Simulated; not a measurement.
# In2Pt: response to strain, part 2 of 2

Aim: deform In2Pt (zz strain of +2 %) and compute stress, forces and field gradients with LAPW, PAW and all-electron datasets made for the crystal.

DFT PBEsol; a database cell (COD). «Crystal datasets» are all-electron PAW datasets made for this crystal. The steps go on from the part before.

**5. All-electron PAW on datasets made for the crystal**

Contents of input.yaml:

```yaml
crystal:
  lattice:
    - [0.0, 3.182, 3.24564]
    - [3.182, 0.0, 3.24564]
    - [3.182, 3.182, 0.0]
  atoms:
    - { symbol: In, position: [0.25, 0.25, 0.25] }
    - { symbol: In, position: [0.75, 0.75, 0.75] }
    - { symbol: Pt, position: [0.0, 0.0, 0.0] }
kpoints:
  mp_grid: { grid: [11, 11, 11] }
scf:
  occupations: { method: fermi_dirac, width: 0.08 }
hamiltonian:
  xc: pbesol
  pseudopotentials: { kind: all_electron, datasets: crystal }
output:
  forces: true
  stress: true
  eigenvalues: true
  efg: { contact_densities: true }
```

The run is started by

```sh
> dft run input.yaml --threads 1 --pin off --max-ram 4096MiB --backend cpu --events-out ev --progress --plain --runs-dir out
```

Standard output:

```text
hamiltonian.pseudopotentials.datasets: crystal makes datasets for this crystal and solves the spheres of its atoms anew in each pass: cutoff 260.0 eV, the density's 1040.0 eV; for an error of 0.50 meV an atom under PBE, 1.5 meV for the cell; an energy difference from a run of another recipe may be off by several times the error for the cell, under r2SCAN by more, where some 0.1 meV an atom stays at smaller errors; In in spheres of 1.376 Å, 13 of its electrons in bands, 8 on its site; Pt in spheres of 1.376 Å, 10 of its electrons in bands, 8 on its site; only band paths and densities of states list, in semicore columns, the levels of the semicore shells that are solved separately: 4s of In, 4p of In, 5s of Pt, 5p of Pt
In, Pt: output.efg is read without spin–orbit coupling, which moves field gradients at and beside such atoms by some per cent and up to a factor of two; PAW files take it under magnetization.noncollinear and magnetization.spin_orbit
Engine: dft
Pseudopotentials: kind: all_electron
Pseudopotential: In, paw, valence charge 21, recommended cutoff 260 eV (normal), Koelling and Harmon's equation, gaussian nucleus
Pseudopotential: Pt, paw, valence charge 18, recommended cutoff 260 eV (normal), Koelling and Harmon's equation, gaussian nucleus
Functional definition: PBEsol
  exchange = pbesol_x
  correlation = pbesol_c
Crystal: 3 atoms, lattice volume = 65.725 Å³
Basis set: ecut = 260 eV, 617 PW (Γ), exchange–correlation on 48×48×48 points (8 copies of the dense FFT grid, shifted against one another)
Bands: 22, of which v1, the nominal top of the filled ones, is band 18 counted from 1 (17 counted from 0)
Symmetry: 16 space group operations
Space group: I4/mmm (ITA 139), of the structure as read, at distance tolerance 4.0e-5 Å
k-points: 126 of 1331
Non-local potential: In, projectors of the file, l = 0: 1, l = 1: 1, l = 2: 2
Non-local potential: Pt, projectors of the file, l = 0: 1, l = 1: 1, l = 2: 2
PAW form: soft (Blöchl's): semilocal exchange-correlation on the pseudo side does not see the compensation charge
PAW one-centre angular grid: In, 590 points (default); XC on its mesh's 1869 points in the sphere
PAW one-centre angular grid: Pt, 590 points (default); XC on its mesh's 1817 points in the sphere
Initial density: superposition of atomic densities (neutral atoms: chi_scale 0, normalization atom)
Initial wavefunctions: pseudopotential atomic-orbital guess
Functional: x = pbesol(κ = 0.804, μ = 0.12345679012345678), c = pbesol(β = 0.046)
iter 1 solved again at ethr=4.72e-3 eV; its pass at ethr=1.00e-1 eV (dr2=1.70e0 eV) is discarded
SCF iter   1: F=—  HF=-820767.077957 eV  |F-HF|=—  |Δ(HF+E_count)|=         —  Δρ=5.15e-2  dr2=1.65e0  ethr=4.72e-3  ⟨swp⟩=3.0  Hψ=13428  notcnv=0
preconditioner: auto → Kerker (q_TF=auto, 2.468 Å⁻¹)  [metal: Δε(μ)=0.017 eV  Ē_g=12.867 eV  σ=0.080 eV  W_gap=0.05  n_scr=14 (ndim 8)  ℏωp=27.5 eV  f_vac=0.000  D(μ)=1.27/eV (n_scr^D=8)]
SCF iter   2: F=—  HF=-820766.876493 eV  |F-HF|=—  |Δ(HF+E_count)|=   2.01e-1  Δρ=2.86e-2  dr2=5.10e-1  ethr=4.57e-3  ⟨swp⟩=2.0  Hψ=5544  notcnv=0
SCF iter   3: F=—  HF=-820766.715916 eV  |F-HF|=—  |Δ(HF+E_count)|=   1.61e-1  Δρ=8.50e-3  dr2=9.39e-2  ethr=1.42e-3  ⟨swp⟩=3.0  Hψ=6297  notcnv=0  defer=1
iter 4 solved again at ethr=1.75e-5 eV; its pass at ethr=2.61e-4 eV (dr2=6.28e-3 eV) is discarded
SCF iter   4: F=—  HF=-820766.718121 eV  |F-HF|=—  |Δ(HF+E_count)|=   2.21e-3  Δρ=3.04e-3  dr2=6.12e-3  ethr=1.75e-5  ⟨swp⟩=2.0  Hψ=12184  notcnv=0
SCF iter   5: F=—  HF=-820766.714222 eV  |F-HF|=—  |Δ(HF+E_count)|=   3.90e-3  Δρ=1.89e-3  dr2=2.68e-3  ethr=1.70e-5  ⟨swp⟩=3.0  Hψ=6807  notcnv=0
SCF iter   6: F=—  HF=-820766.717036 eV  |F-HF|=—  |Δ(HF+E_count)|=   2.81e-3  Δρ=7.49e-4  dr2=4.57e-4  ethr=7.44e-6  ⟨swp⟩=3.0  Hψ=7310  notcnv=0
SCF iter   7: F=—  HF=-820766.717042 eV  |F-HF|=—  |Δ(HF+E_count)|=   6.67e-6  Δρ=3.73e-4  dr2=1.44e-4  ethr=1.27e-6  ⟨swp⟩=2.3  Hψ=5120  notcnv=0
SCF iter   8: F=—  HF=-820766.717068 eV  |F-HF|=—  |Δ(HF+E_count)|=   2.57e-5  Δρ=1.56e-4  dr2=2.77e-5  ethr=4.01e-7  ⟨swp⟩=3.0  Hψ=5923  notcnv=0
SCF iter   9: F=—  HF=-820766.717072 eV  |F-HF|=—  |Δ(HF+E_count)|=   3.86e-6  Δρ=5.69e-5  dr2=2.24e-6  ethr=7.69e-8  ⟨swp⟩=3.0  Hψ=5859  notcnv=0
SCF iter  10: F=—  HF=-820766.717072 eV  |F-HF|=—  |Δ(HF+E_count)|=   1.81e-7  Δρ=1.13e-5  dr2=1.36e-7  ethr=6.23e-9  ⟨swp⟩=3.0  Hψ=6463  notcnv=0
SCF iter  11: F=-820766.717072 eV  HF=-820766.717072 eV  |F-HF|=1.86e-9  |Δ(HF+E_count)|=   6.46e-8  Δρ=3.38e-6  dr2=1.06e-8  ethr=3.78e-10  ⟨swp⟩=3.0  Hψ=5640  notcnv=0
SCF 1 converged in 11 iterations: F = -820766.717071 eV  dr2 = 1.06e-8
  Residual-converged pass: ⟨swp⟩=3.0  Hψ=6372  notcnv=0  max |occ|·‖R‖ = 6.4e-6 eV (tolerance 6.5e-6 eV)  dr2=1.06e-8  dr2_onsite=3.89e-9  max |Δocc| = 2.8e-9
SCF converged after 11 iterations
Free energy (F): -820766.717071 eV
Harris-Foulkes:  -820766.717071 eV  (|F-HF|=1.86e-9)
Internal energy: -820766.691193 eV  (E = F + TS)
E sigma→0 (E₀):  -820766.704132 eV
Entropy (-TS):   -0.025878 eV (-8.626 meV/atom)
Past the cutoff: the bands carry plane waves up to 1.75 times it, of which those up to 1.5 times it add -0.000393 eV an atom, each by itself; the spheres take 0.000513 eV an atom off the energy for waves past 1.75 times it
By the cutoff:   a pressure is off by up to 0.009 GPa (1.2 times the spheres' own share and the shells' term, over an atom's volume, and 0.004 GPa: a bound that held against runs at twice the plane waves)
Past the cutoffs: a stress includes 0.0029 GPa for waves and charges beyond them, in addition to the slope of what the spheres take
In the spheres:  the bands' charges fall short by 3.4e-6 e at most (sound up to 1e-3), those of shells solved beside the bands by 5.5e-7 e (sound up to 5e-4)
Fermi energy:    16.959748 eV
--- Per-component energies (eV) ---
  The terms above E_closure are by the made datasets' own strengths, without shells solved beside the bands.
--- Forces (eV/Å), atoms counted from 1 ---
  atom   1  In     0.00000000     0.00000000     0.00000000
  atom   2  In     0.00000000     0.00000000     0.00000000
  atom   3  Pt    -0.00000000     0.00000000     0.00000000
  max |Σ_I F_I| component: 2.78e-17 eV/Å
--- Stress (GPa, compression-positive) ---
       -1.186596       0.000000       0.000000
        0.000000      -1.186596       0.000000
        0.000000       0.000000      -2.295562
  P = ⅓ Tr σ = -1.5563 GPa (-15.563 kbar)
  It holds what live shells' own plane waves past their cutoff add
--- PAW observables at the nuclei: V_zz in 10²¹ V/m², potentials from the cell's mean, atoms counted from 1 ---
  atom   1  In V_zz =    +0.078686   η = 0.0000   by run symmetry: allowed
            electrostatic potential = -7941.991342 V   contact ρ = 1131289.564522 e/Å³
  atom   2  In V_zz =    +0.078686   η = 0.0000   by run symmetry: allowed
            electrostatic potential = -7941.991342 V   contact ρ = 1131289.564522 e/Å³
  atom   3  Pt V_zz =    -0.308414   η = 0.0000   by run symmetry: allowed
            electrostatic potential = -16114.692499 V   contact ρ = 12062317.474076 e/Å³
--- Band table (eV; the first three rows and the last of 126) ---
  k-point 0: bands = ["2.3107", "2.3452", "2.4937", "2.5158", "2.5158", "2.8163", "2.8163", "2.8297", "3.0344", "3.0560", "7.1498", "12.8245", "12.8245", "12.8486", "14.1653", "14.2089", "17.8778", "21.2622", "21.2622", "21.4607"]
  k-point 1: bands = ["2.3251", "2.3588", "2.4979", "2.5179", "2.5220", "2.8107", "2.8129", "2.8250", "3.0195", "3.0394", "7.2538", "12.6962", "12.8670", "12.8818", "14.1452", "14.1881", "17.9047", "19.8418", "20.7098", "20.7265"]
  k-point 2: bands = ["2.3670", "2.3985", "2.5067", "2.5316", "2.5403", "2.7943", "2.7990", "2.8107", "2.9763", "2.9916", "7.5620", "12.3537", "12.9793", "12.9862", "14.1022", "14.1416", "17.2502", "19.1164", "19.9551", "20.0021"]
  k-point 125: bands = ["2.3772", "2.4044", "2.5724", "2.6546", "2.6561", "2.7027", "2.7072", "2.7113", "2.8535", "3.0312", "10.8611", "11.4967", "11.6462", "13.9578", "14.0223", "14.1177", "14.2235", "15.4077", "15.6835", "18.8014"]
```

Wall time 27 s (1 thread of Intel Xeon 6975P-C (Granite Rapids), shared host); peak memory 1 GiB.

Read from it: pressure -1.56 GPa; no gap; Vzz In1 0.08 (η = 0.00), Pt3 -0.31 (η = 0.00) (10²¹ V/m²).

**6. Stress and forces compared**

Stress (GPa, compression positive):

```tsv
method	xx	yy	zz	yz	xz	xy
LAPW	-1.19	-1.19	-2.29	0.00	0.00	0.00
PAW	-1.20	-1.20	-2.31	0.00	0.00	0.00
crystal datasets	-1.19	-1.19	-2.30	0.00	0.00	0.00
```

| method | pressure (GPa) | Vzz In1 (10²¹ V/m²) | Vzz Pt3 (10²¹ V/m²) | SCF cycles, by the record's count |
| --- | --- | --- | --- | --- |
| LAPW | -1.56 | – | – | 8 |
| PAW | -1.57 | 0.09 | -0.30 | 6 |
| crystal datasets | -1.56 | 0.08 | -0.31 | 11 |

**7. Results**

What follows sums up all 2 parts.

```
                                 quantity                                              value
                                 pressure  LAPW -1.56, PAW -1.57, crystal datasets -1.56 GPa
largest shear or deviatoric stress (LAPW)                                           0.74 GPa
```

**Reading.** The largest part of the stress beyond the pressure is 0.74 GPa in size, in the zz component; the atoms are carried along and not relaxed. No run of the undeformed cell stands beside it, so pressure and stress hold what the given cell had before the change, as far as its symmetry allows. PAW: stress within 0.02 GPa of LAPW. Crystal datasets: stress within 0.01 GPa of LAPW. Spin-orbit coupling is left out, though the cell holds Pt; in elements this heavy it can shift bands and gaps by tenths of an eV.
